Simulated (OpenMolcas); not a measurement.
# Au⁶⁺ among point charges: CASSCF and CASPT2 levels and susceptibility, part 2 of 2

Aim: the splitting of the states of Au⁶⁺ in the field of 6 point charges, its lowest levels with spin-orbit coupling and its magnetic susceptibility.

OpenMolcas 26.06; ANO-RCC-VDZP, DKH2, active space 5 electrons in 5 orbitals (5d), orbitals: per spin and parity. Surroundings: 6 point charges of -1.7 e arranged as a tetragonal octahedron (D4h), 1.94 Å from the ion, with the axial distance 1.862 Å. Earlier steps stand in the parts before.

**7. CASPT2: IPEA 0.25, imaginary shift 0.1 (closed shells correlated: 5s 5p)**

a.inp reads:

```
>>> COPY JOB001 $Project.JobIph
&CASPT2
Multistate=1 1
Frozen=14 16
IPEA=0.25
Imaginary=0.1
MaxIter=60
WThr=0.0 0.3 0.05
PrWF=0.5
NoMix
>>> COPY JOB002 $Project.JobIph
&CASPT2
Multistate=24 1 2 3 4 5 6 7 8 9 10 11 12 13 14 15 16 17 18 19 20 21 22
23 24
NoMult
Frozen=14 16
IPEA=0.25
Imaginary=0.1
MaxIter=60
WThr=0.0 0.3 0.05
PrWF=0.5
NoMix
>>> COPY JOB003 $Project.JobIph
&CASPT2
Multistate=75 1 2 3 4 5 6 7 8 9 10 11 12 13 14 15 16 17 18 19 20 21 22
23 24 25 26 27 28 29 30 31 32 33 34 35 36 37 38 39 40 41 42 43 44 45 46
47 48 49 50 51 52 53 54 55 56 57 58 59 60 61 62 63 64 65 66 67 68 69 70
71 72 73 74 75
NoMult
Frozen=14 16
IPEA=0.25
Imaginary=0.1
MaxIter=60
WThr=0.0 0.3 0.05
PrWF=0.5
NoMix
```

The log of the run:

```text
Orbital specifications:
      -----------------------

      Symmetry species                           1   2
                                                ag  au
      Frozen orbitals                           14  16
      Inactive orbitals                          1   3
      Active orbitals                            5   0
      Secondary orbitals                         7  13
      Deleted orbitals                           0   0
      Number of basis functions                 27  32
Type of calculation                        SS-CASPT2
      Fock operator                              state-specific
      IPEA shift                                 0.25
      Real shift                                 0.00
      Imaginary shift                            0.10
      The input orbitals will be transformed to quasi-canonical
Reference energy:      -19001.8704544480
      E2 (Non-variational):      -0.1466218530
      Shift correction:          -0.0000510934
      E2 (Variational):          -0.1466729464
      Total energy:          -19002.0171273943
      Residual norm:              0.0000005793
      Reference weight:           0.97399
      Contributions to the CASPT2 correlation energy
      Active & Virtual Only:         -0.0315530567
      One Inactive Excited:          -0.0778607485
      Two Inactive Excited:          -0.0372080478
::    CASPT2 Root  1     Total energy: -19002.01712739
Orbital specifications:
      -----------------------

      Symmetry species                           1   2
                                                ag  au
      Frozen orbitals                           14  16
      Inactive orbitals                          1   3
      Active orbitals                            5   0
      Secondary orbitals                         7  13
      Deleted orbitals                           0   0
      Number of basis functions                 27  32
Type of calculation                        SS-CASPT2
      Fock operator                              state-specific
      IPEA shift                                 0.25
      Real shift                                 0.00
      Imaginary shift                            0.10
      The input orbitals will be transformed to quasi-canonical
Reference energy:      -19001.7411978798
      E2 (Non-variational):      -0.1535925579
      Shift correction:          -0.0000564400
      E2 (Variational):          -0.1536489979
      Total energy:          -19001.8948468777
      Residual norm:              0.0000002679
      Reference weight:           0.97270
      Contributions to the CASPT2 correlation energy
      Active & Virtual Only:         -0.0348778060
      One Inactive Excited:          -0.0791597315
      Two Inactive Excited:          -0.0395550204
Reference energy:      -19001.7411978798
      E2 (Non-variational):      -0.1535925499
      Shift correction:          -0.0000564399
      E2 (Variational):          -0.1536489898
      Total energy:          -19001.8948468696
      Residual norm:              0.0000002679
      Reference weight:           0.97270
      Contributions to the CASPT2 correlation energy
      Active & Virtual Only:         -0.0348777961
      One Inactive Excited:          -0.0791597312
      Two Inactive Excited:          -0.0395550226
::    CASPT2 Root  1     Total energy: -19001.89484688
::    CASPT2 Root  2     Total energy: -19001.89484687
::    CASPT2 Root  3     Total energy: -19001.89209143
::    CASPT2 Root  4     Total energy: -19001.88554192
::    CASPT2 Root  5     Total energy: -19001.88116943
::    CASPT2 Root  6     Total energy: -19001.88116943
::    CASPT2 Root  7     Total energy: -19001.87868107
::    CASPT2 Root  8     Total energy: -19001.87786316
::    CASPT2 Root  9     Total energy: -19001.87760990
::    CASPT2 Root 10     Total energy: -19001.85967109
::    CASPT2 Root 11     Total energy: -19001.85627452
::    CASPT2 Root 12     Total energy: -19001.85627452
::    CASPT2 Root 13     Total energy: -19001.85240495
::    CASPT2 Root 14     Total energy: -19001.85017442
::    CASPT2 Root 15     Total energy: -19001.84296589
::    CASPT2 Root 16     Total energy: -19001.84167617
::    CASPT2 Root 17     Total energy: -19001.84167617
::    CASPT2 Root 18     Total energy: -19001.78969258
::    CASPT2 Root 19     Total energy: -19001.78923141
::    CASPT2 Root 20     Total energy: -19001.78923141
::    CASPT2 Root 21     Total energy: -19001.78723252
::    CASPT2 Root 22     Total energy: -19001.78167173
::    CASPT2 Root 23     Total energy: -19001.78167172
::    CASPT2 Root 24     Total energy: -19001.77267310
Orbital specifications:
      -----------------------

      Symmetry species                           1   2
                                                ag  au
      Frozen orbitals                           14  16
      Inactive orbitals                          1   3
      Active orbitals                            5   0
      Secondary orbitals                         7  13
      Deleted orbitals                           0   0
      Number of basis functions                 27  32
Type of calculation                        SS-CASPT2
      Fock operator                              state-specific
      IPEA shift                                 0.25
      Real shift                                 0.00
      Imaginary shift                            0.10
      The input orbitals will be transformed to quasi-canonical
Reference energy:      -19001.6867854843
      E2 (Non-variational):      -0.1543647857
      Shift correction:          -0.0000541677
      E2 (Variational):          -0.1544189534
      Total energy:          -19001.8412044377
      Residual norm:              0.0000001174
      Reference weight:           0.97285
      Contributions to the CASPT2 correlation energy
      Active & Virtual Only:         -0.0343871758
      One Inactive Excited:          -0.0821543405
      Two Inactive Excited:          -0.0378232695
Reference energy:      -19001.6867854843
      E2 (Non-variational):      -0.1543647869
      Shift correction:          -0.0000541677
      E2 (Variational):          -0.1544189546
      Total energy:          -19001.8412044389
      Residual norm:              0.0000001174
      Reference weight:           0.97285
      Contributions to the CASPT2 correlation energy
      Active & Virtual Only:         -0.0343871760
      One Inactive Excited:          -0.0821543414
      Two Inactive Excited:          -0.0378232695
::    CASPT2 Root  1     Total energy: -19001.84120444
::    CASPT2 Root  2     Total energy: -19001.84120444
::    CASPT2 Root  3     Total energy: -19001.83871474
::    CASPT2 Root  4     Total energy: -19001.82911151
::    CASPT2 Root  5     Total energy: -19001.82699604
::    CASPT2 Root  6     Total energy: -19001.82699604
::    CASPT2 Root  7     Total energy: -19001.82518356
::    CASPT2 Root  8     Total energy: -19001.82405694
::    CASPT2 Root  9     Total energy: -19001.82405694
::    CASPT2 Root 10     Total energy: -19001.82246550
::    CASPT2 Root 11     Total energy: -19001.81962294
::    CASPT2 Root 12     Total energy: -19001.81827148
::    CASPT2 Root 13     Total energy: -19001.81379168
::    CASPT2 Root 14     Total energy: -19001.80809036
::    CASPT2 Root 15     Total energy: -19001.80809036
::    CASPT2 Root 16     Total energy: -19001.80666748
::    CASPT2 Root 17     Total energy: -19001.80423209
::    CASPT2 Root 18     Total energy: -19001.80469873
::    CASPT2 Root 19     Total energy: -19001.80123427
::    CASPT2 Root 20     Total energy: -19001.79497278
::    CASPT2 Root 21     Total energy: -19001.79497279
::    CASPT2 Root 22     Total energy: -19001.79062219
::    CASPT2 Root 23     Total energy: -19001.78559854
::    CASPT2 Root 24     Total energy: -19001.78559854
::    CASPT2 Root 25     Total energy: -19001.78027493
::    CASPT2 Root 26     Total energy: -19001.78009384
::    CASPT2 Root 27     Total energy: -19001.77852727
::    CASPT2 Root 28     Total energy: -19001.77443455
::    CASPT2 Root 29     Total energy: -19001.77443455
::    CASPT2 Root 30     Total energy: -19001.77520666
```

This run took 6.9 s in all on 1 thread, shared host.

SS-CASPT2: lowest energy less the reference's lowest, -0.1467 hartree; reference weights 0.967 to 0.974.

Spin-free states, with their symmetry labels:

```csv
state,degeneracy,E (cm-1),free-ion L (%)
6A1,1,0,S (100)
4E,2,26837,G (72)
4A2,1,27442,G (74)
4B2,1,28880,G (90)
4E,2,29839,G (97)
4B1,1,30385,G (100)
4A1,1,30565,G (100)
4A1,1,30621,G (100)
4B2,1,34558,D (86)
4E,2,35303,D (86)
4B1,1,36152,D (99)
4A1,1,36642,D (100)
4A2,1,38224,P (75)
4E,2,38507,P (68)
2E,2,38611,I (57)
2B2,1,39157,I (60)
2B1,1,41265,I (77)
2E,2,41729,I (80)
2A2,1,42127,I (83)
2E,2,42374,I (81)
2B2,1,42723,I (84)
2A1,1,43347,I (89)
2B1,1,43644,I (92)
2A1,1,44627,I (100)
```

With spin-orbit coupling:

| E (cm-1) | Degeneracy | Label | 2S+1 | g |
| --- | --- | --- | --- | --- |
| 0 | 2 | E3/2 | 6 | 0.19 4.06 4.06 |
| 210 | 2 | E3/2 | 6 | 3.59 4.10 4.10 |
| 440 | 2 | E1/2 | 6 | 1.90 5.67 5.67 |
| 17420 | 2 | E3/2 | 2 | 1.58 2.16 2.16 |
| 20200 | 2 | E3/2 | 4 | 2.39 2.39 3.29 |
| 21500 | 2 | E1/2 | 4 | 1.63 2.98 2.98 |
| 27530 | 2 | E1/2 | 4 | 0.97 0.97 4.36 |
| 27880 | 2 | E3/2 | 4 | 0.94 0.94 1.77 |
| 28070 | 2 | E1/2 | 4 | 1.87 1.87 3.01 |
| 28330 | 2 | E3/2 | 4 | 1.15 2.34 2.34 |
| 28700 | 2 | E3/2 | 4 | 0.40 2.01 2.01 |
| 29390 | 2 | E1/2 | 4 | 1.49 3.70 3.70 |
| 30570 | 2 | E3/2 | 4 | 1.06 1.06 2.17 |
| 30880 | 2 | E3/2 | 4 | 1.76 1.76 5.82 |
| 31010 | 2 | E1/2 | 4 | 0.21 0.21 1.83 |
| 31450 | 2 | E1/2 | 4 | 3.29 3.92 3.92 |
| 31730 | 2 | E1/2 | 4 | 2.67 3.56 3.56 |
| 32010 | 2 | E3/2 | 4 | 0.68 0.68 1.54 |
| 32320 | 2 | E3/2 | 4 | 1.69 1.69 2.55 |
| 32470 | 2 | E1/2 | 4 | 1.10 1.10 1.86 |
| 32970 | 2 | E1/2 | 4 | 0.62 0.62 1.07 |
| 33270 | 2 | E3/2 | 4 | 1.66 2.35 2.35 |
| 33630 | 2 | E1/2 | 4 | 1.29 1.29 3.23 |
| 33800 | 2 | E1/2 | 4 | 1.30 1.30 5.53 |

Powder χT (cm³ K/mol): 1.06 at 2 K, 1.10 at 5 K, 1.18 at 10 K, 1.32 at 20 K, 1.76 at 50 K, 2.42 at 100 K, 2.88 at 150 K, 3.17 at 200 K, 3.36 at 250 K, 3.48 at 300 K.

**8. The methods side by side**

A. CASSCF
B. SS-CASPT2, IPEA 0.25, imaginary shift 0.1 (closed shells correlated: 5s 5p)

```csv
method,ground state,first gap with spin-orbit (cm-1),χT at 300 K
A,6A1,188.9,3.63
B,6A1,211.2,3.48
```

**9. Results**

The summary covers parts 1 to 2.

| quantity | value |
| --- | --- |
| method | SS-CASPT2, IPEA 0.25, imaginary shift 0.1 (closed shells correlated: 5s 5p) |
| spin-free ground state | 6A1, 1-fold in its orbital part |
| lowest level | 2-fold E3/2, g = 0.19, 4.06, 4.06 |
| next level | 211.2 cm⁻¹ |
| χT at 300 K | 3.48 cm³ K/mol |
| effective moment at 300 K | 5.28 μB |

Cost by method:

```
                                              method  time of its own steps  time with the reference
                                           A. CASSCF                   23 s                     23 s
B. SS-CASPT2, IPEA 0.25, imaginary shift 0.1, +5s 5p                  6.9 s                     30 s
```

Times are of one thread on a shared host.

In words: The spin-free ground state (6A1) comes to 100 % from free-ion S terms and keeps the highest spin of the shell. χT at 300 K is 3.48, against 4.39 cm³ K/mol for the spin alone, so spin-orbit coupling lowers it. An active space of the d shell alone favours high spin; real ions in strong fields can be low spin. The field of point charges can differ much from that of real complexes. With metal d orbitals alone active, the gaps between spin states are rough; where two lie within a few thousand cm-1, their order is open. Point charges carry no covalency, so the field is a model and not that of real ligands.
